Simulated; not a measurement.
# Bi4Se3: a trial structure relaxed

Where does Bi4Se3 go from the start given, structure reported for this formula (R-3m, No. 166)?

Computed with an electronic-structure code (DFT PBE, scalar-relativistic, plane waves, PAW, unless a step's input says otherwise).

## Step 1: Starting point

The structure is trigonal, space group R-3m (No. 166). The conventional cell has a = 4.270 Å, b = 4.270 Å, c = 40.000 Å, α = 90.00°, β = 90.00°, γ = 120.00°. Bi (site symmetry 3m) is surrounded by 3 Bi at 3.04 Å and 3 Se at 3.46 Å. Bi (site symmetry 3m) has 6 Se at 2.88 to 3.08 Å as nearest neighbours. Se (site symmetry 3m) is surrounded by 6 Bi at 2.88 to 3.46 Å. Around Se (site symmetry -3m) lie 6 Bi at 3.08 Å.

Coordinates:

```
Bi Se
1.0
     2.13500    1.23264   13.33333
    -2.13500    1.23264   13.33333
     0.00000   -2.46529   13.33333
Bi Se
4 3
Direct
  0.14450 0.14450 0.14450
  0.85550 0.85550 0.85550
  0.28700 0.28700 0.28700
  0.71300 0.71300 0.71300
  0.41700 0.41700 0.41700
  0.58300 0.58300 0.58300
  0.00000 0.00000 0.00000
```

## Step 2: Probe: one point at the start

input.yaml reads:

```yaml
crystal:
  lattice:
    - [2.1350003304, 1.2326430154, 13.33333]
    - [-2.1350003304, 1.2326430154, 13.33333]
    - [0.0, -2.4652860309, 13.33333]
  atoms:
    - { symbol: Bi, position: [0.1445, 0.1445, 0.1445] }
    - { symbol: Bi, position: [0.8555, 0.8555, 0.8555] }
    - { symbol: Bi, position: [0.287, 0.287, 0.287] }
    - { symbol: Bi, position: [0.713, 0.713, 0.713] }
    - { symbol: Se, position: [0.417, 0.417, 0.417] }
    - { symbol: Se, position: [0.583, 0.583, 0.583] }
    - { symbol: Se, position: [0.0, 0.0, 0.0] }
basis:
  ecutwfc: 420
kpoints:
  mp_grid: { grid: [6, 6, 6] }
hamiltonian:
  xc: pbe
scf:
  occupations: { method: gaussian, width: 0.1 }
  lower_state_search: "off"
output:
  forces: true
  stress: true
  eigenvalues: true
```

Command:

```
$ dft run input.yaml --threads 4 --pin off --max-ram 10240MiB --backend cpu --events-out ev --progress --plain --runs-dir out
```

Standard output (excerpt; [...] marks lines left out):

```text
[...]
SCF converged after 7 iterations
Free energy (F): -65995.290262 eV
[...]
E sigma→0 (E₀):  -65995.286970 eV
Entropy (-TS):   -0.006585 eV (-0.941 meV/atom)
Fermi energy:    9.781134 eV
[...]
--- Forces (eV/Å), atoms counted from 1 ---
  atom   1  Bi     0.00000000    -0.00000000     0.09974115
  atom   2  Bi     0.00000000     0.00000000    -0.09974115
  atom   3  Bi     0.00000000    -0.00000000     0.16223280
  atom   4  Bi     0.00000000     0.00000000    -0.16223280
  atom   5  Se     0.00000000    -0.00000000     0.18828702
  atom   6  Se     0.00000000     0.00000000    -0.18828702
  atom   7  Se     0.00000000    -0.00000000     0.00000000
[...]
--- Stress (GPa, compression-positive) ---
        2.223408       0.000000       0.000000
        0.000000       2.223408       0.000000
        0.000000       0.000000       2.036029
  P = ⅓ Tr σ = 2.1609 GPa (21.609 kbar)
--- Band table (eV; the first three rows and the last of 32) ---
[...]
```

It took 9.2 s on 4 threads of Intel Xeon Platinum 8259CL at 2.50GHz (Skylake/Cascade Lake), shared host; peak memory 0.86 GiB.

Read-out: pressure 2.2 GPa, largest force 0.19 eV/Å, gap on this mesh none (metal). By this gap the next run takes a mesh of 12×12×12.

[end of part 1 of 3]
